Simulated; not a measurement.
# Ge2Sb: from a guess to a relaxed structure

Aim: relax a trial structure of Ge2Sb and see where it ends, then test the end with a random kick.

Program: an electronic-structure code. Level of theory: DFT PBE, scalar-relativistic, plane waves, PAW. These are calculated values, not measurements.

## 1. The system as given

The structure is trigonal, space group P-3m1 (No. 164). The conventional cell has a = 3.776 Å, b = 3.776 Å, c = 6.180 Å, α = 90.00°, β = 90.00°, γ = 120.00°. Ge (site symmetry 3m) is surrounded by 3 Sb at 2.63 Å. Sb (site symmetry -3m) is surrounded by 6 Ge at 2.63 Å.

As a file:

```
Ge Sb
1.0
     3.77639    0.00000    0.00000
    -1.88819    3.27045    0.00000
     0.00000    0.00000    6.18019
Ge Sb
2 1
Cartesian
  1.8882 1.0901 4.7099
  0.0000 2.1803 1.4703
  0.0000 0.0000 0.0000
```

The cell is invented: species swapped into a database cell of ZrS2 (P-3m1, No. 164), with Sb on the Zr sites and Ge on the S sites. Its size is a rough estimate.

## 2. The guess as it stands, on a coarse mesh

Contents of input.yaml:

```yaml
crystal:
  lattice:
    - [3.77638656, 0.0, 0.0]
    - [-1.88819328, 3.2704467, 0.0]
    - [0.0, 0.0, 6.18018914]
  atoms:
    - { symbol: Ge, position: [0.66666667, 0.33333333, 0.76209003] }
    - { symbol: Ge, position: [0.33333333, 0.66666667, 0.23790997] }
    - { symbol: Sb, position: [0.0, 0.0, 0.0] }
basis:
  ecutwfc: 420
kpoints:
  mp_grid: { grid: [6, 6, 4] }
hamiltonian:
  xc: pbe
scf:
  occupations: { method: gaussian, width: 0.1 }
  lower_state_search: "off"
output:
  forces: true
  stress: true
  eigenvalues: true
```

The run is started by

```console
$ dft run input.yaml --threads 1 --pin off --max-ram 2560MiB --backend cpu --events-out ev --progress --plain --runs-dir out
```

The log of the run, shortened:

```text
[...]
SCF converged after 6 iterations
Free energy (F): -15072.326573 eV
[...]
E sigma→0 (E₀):  -15072.324159 eV
Entropy (-TS):   -0.004828 eV (-1.609 meV/atom)
Fermi energy:    8.983704 eV
[...]
--- Forces (eV/Å), atoms counted from 1 ---
  atom   1  Ge    -0.00000000    -0.00000000    -2.12355758
  atom   2  Ge     0.00000000     0.00000000     2.12355758
  atom   3  Sb     0.00000000     0.00000000     0.00000000
[...]
--- Stress (GPa, compression-positive) ---
       14.732832      -0.000000      -0.000000
       -0.000000      14.732832      -0.000000
       -0.000000      -0.000000       7.002882
  P = ⅓ Tr σ = 12.1562 GPa (121.562 kbar)
--- Band table (eV; the first three rows and the last of 24) ---
  k-point 0: bands = ["-20.4302", "-20.4302", "-20.3757", "-20.3757", "-20.3752", "-15.8348", "-15.8348", "-15.8262", "-15.8241", "-15.8207", "-15.8207", "-15.8111", "-15.8111", "-15.8102", "-15.8102", "-4.8469", "-0.3553", "3.4828", "8.3142", "8.3142", "10.2276", "10.2276", "10.6539", [...]
[...]
```

Wall time 1.7 s (1 thread of Intel Xeon Platinum 8488C (Sapphire Rapids), shared host); peak memory 0.41 GiB.

The probe gives pressure 12.2 GPa, largest force 2.12 eV/Å, gap on this mesh none (metal). A cheap, loose relaxation comes first.

## 3. A loose first relaxation

Changes to input.yaml since step 2:

```diff
@@ -22 +22,6 @@
   eigenvalues: true
+relax:
+  adjacent_minimum: "off"
+  f_tol: 0.04
+  max_steps: 70
+  cell: { stress_tol: 0.4 }
```

The run is started by

```console
$ dft run input.yaml --threads 1 --pin off --max-ram 2560MiB --backend cpu --events-out ev --progress --plain --runs-dir out
```

The log of the run:

```text
Warning: RAYON_NUM_THREADS=1 ignored (pool sized by the plan → 1); use --threads N
Engine: dft, x86_64-unknown-linux-gnu
Pseudopotentials: kind: paw
Pseudopotential: Ge, paw, valence charge 14, recommended cutoff 420 eV (normal), Ge.paw
Pseudopotential: Sb, paw, valence charge 15, recommended cutoff 420 eV (normal), Sb.paw
Functional definition: PBE
  parameter kappa = 0.804
  parameter beta = 0.06672455060314922
  exchange = pbe_x(kappa = kappa, mu = beta*pi^2/3)
  correlation = pbe_c(beta = beta)
Crystal: 3 atoms, lattice volume = 76.328 Å³
Basis set: ecut = 420 eV, 1509 PW (Γ), exchange–correlation on 54×54×90 points (8 copies of the dense FFT grid, shifted against one another)
Bands: 26, of which v1, the nominal top of the filled ones, is band 22 counted from 1 (21 counted from 0)
Symmetry: 12 space group operations
Space group: P-3m1 (ITA 164), of the structure as read, at distance tolerance 4.2e-5 Å
k-points: 24 of 144
Non-local potential: Ge, projectors of the file, l = 0: 2, l = 1: 2, l = 2: 3, l = 3: 1
Non-local potential: Sb, projectors of the file, l = 0: 2, l = 1: 2, l = 2: 2, l = 3: 2
PAW form: soft (Blöchl's): semilocal exchange-correlation on the pseudo side does not see the compensation charge
PAW one-centre angular grid: Ge, 590 points (default); XC on 64 Gauss nodes
PAW one-centre angular grid: Sb, 590 points (default); XC on 64 Gauss nodes
Initial density: superposition of atomic densities (neutral atoms: chi_scale 0, normalization atom), corrected by the library's trained network
Initial wavefunctions: pseudopotential atomic-orbital guess
Functional: x = pbe(κ = 0.804, μ = 0.2195149727645171), c = pbe(β = 0.06672455060314922)
SCF iter   1: F=—  HF=-15072.328595 eV  |F-HF|=—  |Δ(HF+E_count)|=         —  Δρ=2.81e-3  dr2=5.47e-3  ethr=1.77e-3  ⟨swp⟩=6.1  Hψ=2744  notcnv=0
preconditioner: auto → LDOS  [metal: Δε(μ)=0.084 eV  Ē_g=20.077 eV  σ=0.100 eV  W_gap=0.38  n_scr=22 (ndim 8)  ℏωp=24.4 eV  f_vac=0.038  D(μ)=0.95/eV (n_scr^D=2)  β→1.0]
SCF iter   2: F=—  HF=-15072.327449 eV  |F-HF|=—  |Δ(HF+E_count)|=   1.15e-3  Δρ=1.42e-3  dr2=2.71e-3  ethr=1.27e-5  ⟨swp⟩=2.0  Hψ=1339  notcnv=0
SCF iter   3: F=—  HF=-15072.326579 eV  |F-HF|=—  |Δ(HF+E_count)|=   8.69e-4  Δρ=3.47e-4  dr2=1.37e-4  ethr=6.30e-6  ⟨swp⟩=2.0  Hψ=1009  notcnv=0  defer=1
SCF iter   4: F=—  HF=-15072.326577 eV  |F-HF|=—  |Δ(HF+E_count)|=   2.30e-6  Δρ=8.61e-5  dr2=8.59e-6  ethr=3.20e-7  ⟨swp⟩=2.0  Hψ=1010  notcnv=0  defer=1
SCF iter   5: F=—  HF=-15072.326573 eV  |F-HF|=—  |Δ(HF+E_count)|=   4.19e-6  Δρ=2.68e-5  dr2=7.85e-7  ethr=2.00e-8  ⟨swp⟩=2.0  Hψ=1129  notcnv=0  defer=1
SCF iter   6: F=-15072.326573 eV  HF=-15072.326573 eV  |F-HF|=2.84e-8  |Δ(HF+E_count)|=   1.59e-7  Δρ=7.95e-6  dr2=4.83e-8  ethr=2.33e-10  ⟨swp⟩=7.3  Hψ=2945  notcnv=0
SCF 1 converged in 6 iterations: F = -15072.326573 eV  dr2 = 4.83e-8
relax step   1: F+E_penalty+E_count = -15072.32657305 eV  Δ(F+E_penalty+E_count) = +0.000e0 eV  max|allowed force component| = 2.124e0 eV/Å  Δτ_max = 0.0000 Å  P = +12.156 GPa  Ω = 76.328 Å³  (6 SCF iters, dr2 threshold 1.00e-7 eV, accepted)
Crystal: 3 atoms, lattice volume = 82.037 Å³
Basis set: ecut = 420 eV, 1617 PW (Γ), exchange–correlation on 54×54×90 points (8 copies of the dense FFT grid, shifted against one another)
Initial density: handed on by an earlier stage of this run
Initial wavefunctions: those handed on with the density
iter 1 solved again at ethr=7.46e-5 eV; its pass at ethr=3.10e-3 eV (dr2=3.21e-2 eV) is discarded
SCF iter   1: F=—  HF=-15073.086467 eV  |F-HF|=—  |Δ(HF+E_count)|=         —  Δρ=6.44e-3  dr2=3.18e-2  ethr=7.46e-5  ⟨swp⟩=1.8  Hψ=3618  notcnv=0
preconditioner: auto → LDOS  [metal: Δε(μ)=0.112 eV  Ē_g=7.784 eV  σ=0.100 eV  W_gap=0.49  n_scr=22 (ndim 8)  ℏωp=14.8 eV  f_vac=0.019  D(μ)=1.67/eV (n_scr^D=8)  β→1.0]
SCF iter   2: F=—  HF=-15073.087009 eV  |F-HF|=—  |Δ(HF+E_count)|=   5.42e-4  Δρ=1.85e-3  dr2=3.61e-3  ethr=7.41e-5  ⟨swp⟩=2.5  Hψ=1015  notcnv=0
SCF iter   3: F=—  HF=-15073.087092 eV  |F-HF|=—  |Δ(HF+E_count)|=   8.28e-5  Δρ=9.24e-4  dr2=1.65e-3  ethr=8.39e-6  ⟨swp⟩=2.0  Hψ=1047  notcnv=0
SCF iter   4: F=—  HF=-15073.086645 eV  |F-HF|=—  |Δ(HF+E_count)|=   4.47e-4  Δρ=1.37e-4  dr2=1.77e-5  ethr=3.85e-6  ⟨swp⟩=3.0  Hψ=1051  notcnv=0
SCF iter   5: F=—  HF=-15073.086625 eV  |F-HF|=—  |Δ(HF+E_count)|=   1.97e-5  Δρ=7.13e-5  dr2=3.21e-6  ethr=4.12e-8  ⟨swp⟩=2.0  Hψ=1138  notcnv=0
SCF iter   6: F=-15073.086622 eV  HF=-15073.086622 eV  |F-HF|=1.26e-7  |Δ(HF+E_count)|=   3.39e-6  Δρ=1.57e-5  dr2=1.85e-7  ethr=6.98e-10  ⟨swp⟩=3.9  Hψ=3168  notcnv=0
SCF 2 converged in 6 iterations: F = -15073.086622 eV  dr2 = 1.85e-7
relax step   2: F+E_penalty+E_count = -15073.08662196 eV  Δ(F+E_penalty+E_count) = -7.600e-1 eV  max|allowed force component| = 6.384e-1 eV/Å  Δτ_max = 0.1949 Å  P = +0.396 GPa  Ω = 82.037 Å³  energy of the carried Pulay correction = -1.148e-3 eV  (6 SCF iters, dr2 threshold 3.00e-7 eV, accepted)
Crystal: 3 atoms, lattice volume = 78.384 Å³
Basis set: ecut = 420 eV, 1519 PW (Γ), exchange–correlation on 54×54×90 points (8 copies of the dense FFT grid, shifted against one another)
iter 1 solved again at ethr=5.35e-5 eV; its pass at ethr=3.10e-3 eV (dr2=2.30e-2 eV) is discarded
SCF iter   1: F=—  HF=-15073.374671 eV  |F-HF|=—  |Δ(HF+E_count)|=         —  Δρ=4.56e-3  dr2=2.34e-2  ethr=5.35e-5  ⟨swp⟩=1.9  Hψ=3407  notcnv=0
preconditioner: auto → Kerker (q_TF=auto, 2.468 Å⁻¹)  [metal: Δε(μ)=0.030 eV  Ē_g=7.853 eV  σ=0.100 eV  W_gap=0.17  n_scr=22 (ndim 8)  ℏωp=15.1 eV  f_vac=0.003  D(μ)=2.30/eV (n_scr^D=22)]
SCF iter   2: F=—  HF=-15073.372932 eV  |F-HF|=—  |Δ(HF+E_count)|=   1.74e-3  Δρ=2.84e-3  dr2=1.16e-2  ethr=5.35e-5  ⟨swp⟩=1.0  Hψ=624  notcnv=0
SCF iter   3: F=—  HF=-15073.371031 eV  |F-HF|=—  |Δ(HF+E_count)|=   1.90e-3  Δρ=6.47e-4  dr2=3.66e-4  ethr=2.70e-5  ⟨swp⟩=2.0  Hψ=697  notcnv=0
SCF iter   4: F=—  HF=-15073.370924 eV  |F-HF|=—  |Δ(HF+E_count)|=   1.07e-4  Δρ=3.47e-4  dr2=1.34e-4  ethr=8.52e-7  ⟨swp⟩=2.0  Hψ=977  notcnv=0
SCF iter   5: F=—  HF=-15073.370890 eV  |F-HF|=—  |Δ(HF+E_count)|=   3.41e-5  Δρ=1.02e-4  dr2=2.29e-5  ethr=3.12e-7  ⟨swp⟩=2.5  Hψ=889  notcnv=0
SCF iter   6: F=—  HF=-15073.370891 eV  |F-HF|=—  |Δ(HF+E_count)|=   1.38e-6  Δρ=2.32e-5  dr2=8.84e-7  ethr=5.33e-8  ⟨swp⟩=2.0  Hψ=742  notcnv=0
SCF iter   7: F=-15073.370891 eV  HF=-15073.370891 eV  |F-HF|=2.56e-8  |Δ(HF+E_count)|=   4.75e-7  Δρ=6.62e-6  dr2=7.09e-8  ethr=6.98e-10  ⟨swp⟩=6.0  Hψ=2477  notcnv=0
SCF 3 converged in 7 iterations: F = -15073.370891 eV  dr2 = 7.09e-8
relax step   3: F+E_penalty+E_count = -15073.37089140 eV  Δ(F+E_penalty+E_count) = -2.843e-1 eV  max|allowed force component| = 6.636e-1 eV/Å  Δτ_max = 0.1448 Å  P = -1.182 GPa  Ω = 78.384 Å³  energy of the carried Pulay correction = -4.231e-4 eV  (7 SCF iters, dr2 threshold 3.00e-7 eV, accepted)
[... 12 lines left out ...]
relax step   4: F+E_penalty+E_count = -15073.66342842 eV  Δ(F+E_penalty+E_count) = -2.925e-1 eV  max|allowed force component| = 5.020e-1 eV/Å  Δτ_max = 0.1543 Å  P = -1.549 GPa  Ω = 73.683 Å³  energy of the carried Pulay correction = +5.614e-4 eV  (7 SCF iters, dr2 threshold 3.00e-7 eV, accepted)
[... 12 lines left out ...]
relax step   5: F+E_penalty+E_count = -15073.86979341 eV  Δ(F+E_penalty+E_count) = -2.064e-1 eV  max|allowed force component| = 3.466e-1 eV/Å  Δτ_max = 0.1203 Å  P = -0.292 GPa  Ω = 69.765 Å³  energy of the carried Pulay correction = +1.430e-3 eV  (7 SCF iters, dr2 threshold 3.00e-7 eV, accepted)
[... 13 lines left out ...]
relax step   6: F+E_penalty+E_count = -15073.93718235 eV  Δ(F+E_penalty+E_count) = -6.739e-2 eV  max|allowed force component| = 3.266e-2 eV/Å  Δτ_max = 0.1178 Å  P = +2.143 GPa  Ω = 66.779 Å³  energy of the carried Pulay correction = +2.125e-3 eV  (7 SCF iters, dr2 threshold 3.00e-7 eV, accepted)
[... 11 lines left out ...]
relax step   7: F+E_penalty+E_count = -15073.94799380 eV  Δ(F+E_penalty+E_count) = -1.081e-2 eV  max|allowed force component| = 9.212e-2 eV/Å  Δτ_max = 0.0271 Å  P = +0.437 GPa  Ω = 68.580 Å³  energy of the carried Pulay correction = +1.702e-3 eV  (6 SCF iters, dr2 threshold 3.00e-7 eV, accepted)
[... 9 lines left out ...]
relax step   8: F+E_penalty+E_count = -15073.95041223 eV  Δ(F+E_penalty+E_count) = -2.418e-3 eV  max|allowed force component| = 1.161e-2 eV/Å  Δτ_max = 0.0242 Å  P = -0.025 GPa  Ω = 68.973 Å³  energy of the carried Pulay correction = +1.612e-3 eV  (5 SCF iters, dr2 threshold 3.00e-7 eV, accepted)
Basis set: ecut = 420 eV, 1397 PW (Γ), exchange–correlation on 54×54×72 points (8 copies of the dense FFT grid, shifted against one another)
Initial wavefunctions: pseudopotential atomic-orbital guess (no wavefunctions were taken with the density)
iter 1 solved again at ethr=2.51e-7 eV; its pass at ethr=3.10e-3 eV (dr2=1.08e-4 eV) is discarded
SCF iter   1: F=—  HF=-15073.939392 eV  |F-HF|=—  |Δ(HF+E_count)|=         —  Δρ=1.33e-3  dr2=2.99e-5  ethr=2.51e-7  ⟨swp⟩=2.7  Hψ=4033  notcnv=0
preconditioner: auto → Kerker (q_TF=auto, 2.522 Å⁻¹)  [metal: Δε(μ)=0.059 eV  Ē_g=22.973 eV  σ=0.100 eV  W_gap=0.30  n_scr=22 (ndim 8)  ℏωp=29.3 eV  f_vac=0.000  D(μ)=1.29/eV (n_scr^D=8)]
SCF iter   2: F=—  HF=-15073.947249 eV  |F-HF|=—  |Δ(HF+E_count)|=   7.86e-3  Δρ=6.75e-4  dr2=7.80e-6  ethr=6.95e-8  ⟨swp⟩=3.0  Hψ=1041  notcnv=0
SCF iter   3: F=—  HF=-15073.949799 eV  |F-HF|=—  |Δ(HF+E_count)|=   2.55e-3  Δρ=1.11e-4  dr2=5.62e-7  ethr=1.81e-8  ⟨swp⟩=2.0  Hψ=786  notcnv=0
SCF iter   4: F=—  HF=-15073.949865 eV  |F-HF|=—  |Δ(HF+E_count)|=   6.55e-5  Δρ=1.24e-5  dr2=1.73e-7  ethr=1.31e-9  ⟨swp⟩=2.0  Hψ=896  notcnv=0
SCF iter   5: F=—  HF=-15073.949865 eV  |F-HF|=—  |Δ(HF+E_count)|=   2.24e-8  Δρ=6.10e-6  dr2=5.58e-8  ethr=4.02e-10  ⟨swp⟩=2.0  Hψ=1018  notcnv=0
SCF iter   6: F=—  HF=-15073.949865 eV  |F-HF|=—  |Δ(HF+E_count)|=   2.11e-9  Δρ=3.04e-6  dr2=1.41e-8  ethr=1.30e-10  ⟨swp⟩=1.9  Hψ=780  notcnv=0
SCF iter   7: F=-15073.949865 eV  HF=-15073.949865 eV  |F-HF|=7.28e-12  |Δ(HF+E_count)|=   1.97e-9  Δρ=8.77e-7  dr2=1.08e-9  ethr=4.47e-12  ⟨swp⟩=3.4  Hψ=2130  notcnv=0
SCF 9 converged in 7 iterations: F = -15073.949865 eV  dr2 = 1.08e-9
relax step   9: F+E_penalty+E_count = -15073.94986498 eV  Δ(F+E_penalty+E_count) = +5.472e-4 eV  max|allowed force component| = 1.152e-2 eV/Å  Δτ_max = 0.0000 Å  P = -0.022 GPa  Ω = 68.973 Å³  stress off target by 5.62e-2 GPa  SCF on the basis re-selected at this cell (its energy is not comparable with the rows above)  (7 SCF iters)
basis re-selected at this cell: Δ(F+E_penalty+E_count) = +5.472e-4 eV, ΔP = +0.003 GPa vs the last step (what re-selecting the basis moved, of the pressure what is left beyond the Pulay correction that the steps carried, after the strain that the cell walked since its last selection, with what the two solves' SCF thresholds leave and, on support functions, any second-order correction that the steps lacked; it is no measure of the basis error at this ecutwfc). The dense FFT grid was sized anew with the basis: this SCF ran on 27×27×36 points, the steps before it on 27×27×45, so part of this shift can come from that change (see relax.cell in the input reference). This SCF's stress stands 5.62e-2 GPa from its target on what of the cell is left free (relax.cell.stress_tol is 4.00e-1 GPa) and its largest allowed force component is 1.15e-2 eV/Å (relax.f_tol is 4.00e-2 eV/Å): within both
SCF converged after 7 iterations
Free energy (F): -15073.949865 eV
Harris-Foulkes:  -15073.949865 eV  (|F-HF|=7.28e-12)
Internal energy: -15073.943445 eV  (E = F + TS)
E sigma→0 (E₀):  -15073.946655 eV
Entropy (-TS):   -0.006420 eV (-2.140 meV/atom)
Fermi energy:    10.156318 eV
--- Per-component energies (eV) ---
  E_band       = -412.737287
  E_kinetic    = 427.217006
  E_local      = -6042.402928  (includes V_loc(G=0)·N_el)
  E_nonlocal   = 1194.507709
  E_hartree    = 2672.087064
  E_xc         = -289.173009
  E_vxc        = -224.807072  (∫ρ·V_xc dr)
  E_paw        = -8610.299257  (= ΣΔE_a)
  E_vpaw       = -1111.427486  (= ΣTr[D̂ρ^β])
  E_aug_tail   = 0.000679  (compensation charges beyond the density's cutoff)
  E_ewald      = -4425.880709
  E_smearing   = -0.006420  (= −TS)
  E_closure    = 0.000000  (closes the sum)
  Σ components = -15073.949865   (vs F -15073.949865, Δ=0.00e0)
--- Forces (eV/Å), atoms counted from 1 ---
  atom   1  Ge    -0.00000000     0.00000000    -0.01152232
  atom   2  Ge     0.00000000    -0.00000000     0.01152232
  atom   3  Sb     0.00000000     0.00000000     0.00000000
  max |Σ_I F_I| component: 1.58e-30 eV/Å
--- Stress (GPa, compression-positive) ---
       -0.056232      -0.000000       0.000000
       -0.000000      -0.056232       0.000000
        0.000000       0.000000       0.047356
  P = ⅓ Tr σ = -0.0217 GPa (-0.217 kbar)
--- Band table (eV; the first three rows and the last of 24) ---
  k-point 0: bands = ["-18.8924", "-18.8924", "-18.8793", "-18.8789", "-18.8789", "-14.4897", "-14.4897", "-14.4359", "-14.4359", "-14.4335", "-14.3724", "-14.3647", "-14.3647", "-14.3363", "-14.3363", "-2.4803", "2.6961", "3.3296", "10.1523", "10.1523", "10.2785", "10.2785", "11.2975", "12.1249", "15.4098", "15.4098"]
  k-point 1: bands = ["-18.8924", "-18.8924", "-18.8790", "-18.8789", "-18.8789", "-14.4914", "-14.4914", "-14.4360", "-14.4360", "-14.4334", "-14.3722", "-14.3645", "-14.3645", "-14.3347", "-14.3347", "-2.1290", "0.6573", "5.7985", "9.9456", "9.9456", "10.8274", "10.9249", "10.9249", "12.3699", "14.0659", "14.0659"]
  k-point 2: bands = ["-18.8924", "-18.8924", "-18.8790", "-18.8790", "-18.8787", "-14.4930", "-14.4930", "-14.4362", "-14.4362", "-14.4333", "-14.3719", "-14.3643", "-14.3643", "-14.3331", "-14.3331", "-1.1926", "-0.9483", "8.0831", "9.3792", "9.9064", "9.9064", "11.9012", "11.9012", "12.5897", "12.5897", "13.1691"]
  k-point 23: bands = ["-18.8899", "-18.8899", "-18.8781", "-18.8781", "-18.8715", "-14.4865", "-14.4248", "-14.4248", "-14.4175", "-14.4103", "-14.4103", "-14.3820", "-14.3782", "-14.3782", "-14.3434", "1.2876", "2.0178", "2.0178", "5.3732", "5.5540", "5.5540", "13.7158", "14.1948", "14.1948", "15.0799", "15.0799"]
--- Relaxed structure (8 steps of the walk, 8 accepted, 1 SCFs on fresh bases) ---
  F+E_penalty+E_count = -15073.94986498 eV   max|allowed force component| = 1.152e-2 eV/Å   (the final SCF, on the basis selected at the relaxed cell)
  cell:  # Å, volume = 68.9732 Å³
    - [3.9715322929426122, 0.0, 4.114967496552205e-33]
    - [-1.9857661464713061, 3.4394478576385623, -1.9584930152827287e-33]
    - [1.7958103255215183e-32, 4.0452498218127976e-33, 5.049329878146348]
  atoms:
    - { symbol: Ge, position: [0.6666666666666667, 0.33333333333333337, 0.6441090176806155] }
    - { symbol: Ge, position: [0.33333333333333337, 0.6666666666666667, 0.35589098231938465] }
    - { symbol: Sb, position: [-5.4041979527208136e-34, -2.110185428848919e-34, 3.8088063700802657e-35] }
```

It took 20 s on 1 thread of Intel Xeon Platinum 8488C (Sapphire Rapids), shared host; peak memory 0.44 GiB.

Step by step:

```csv
step,energy from step 1 (eV/cell),largest force component (eV/Å),pressure (GPa),volume (Å³)
1,0.0000,2.1236,12.16,76.33
2,-0.7600,0.6384,0.40,82.04
3,-1.0443,0.6636,-1.18,78.38
4,-1.3369,0.5020,-1.55,73.68
5,-1.5432,0.3466,-0.29,69.77
6,-1.6106,0.0327,2.14,66.78
7,-1.6214,0.0921,0.44,68.58
8,-1.6238,0.0116,-0.02,68.97
9,-1.6233,0.0115,-0.02,68.97
```

Step 1 is the start. Step 9 repeats the geometry before it on a plane-wave basis chosen anew for that cell, so its energy need not be comparable with the rows above.

|  | before | after | change |
| --- | --- | --- | --- |
| a (Å) | 3.776 | 3.972 | +5.2 % |
| b (Å) | 3.776 | 3.972 | +5.2 % |
| c (Å) | 6.180 | 5.049 | -18.3 % |
| volume (Å³/atom) | 25.44 | 22.99 | -9.6 % |
| shortest distance (Å) | 2.630 | 2.716 | +3.3 % |
| space group (0.01 Å) | P-3m1 | P-3m1 | same |

The run keeps the 12 symmetry operations of the start, so it could not have lowered the symmetry.

[end of part 1 of 4]
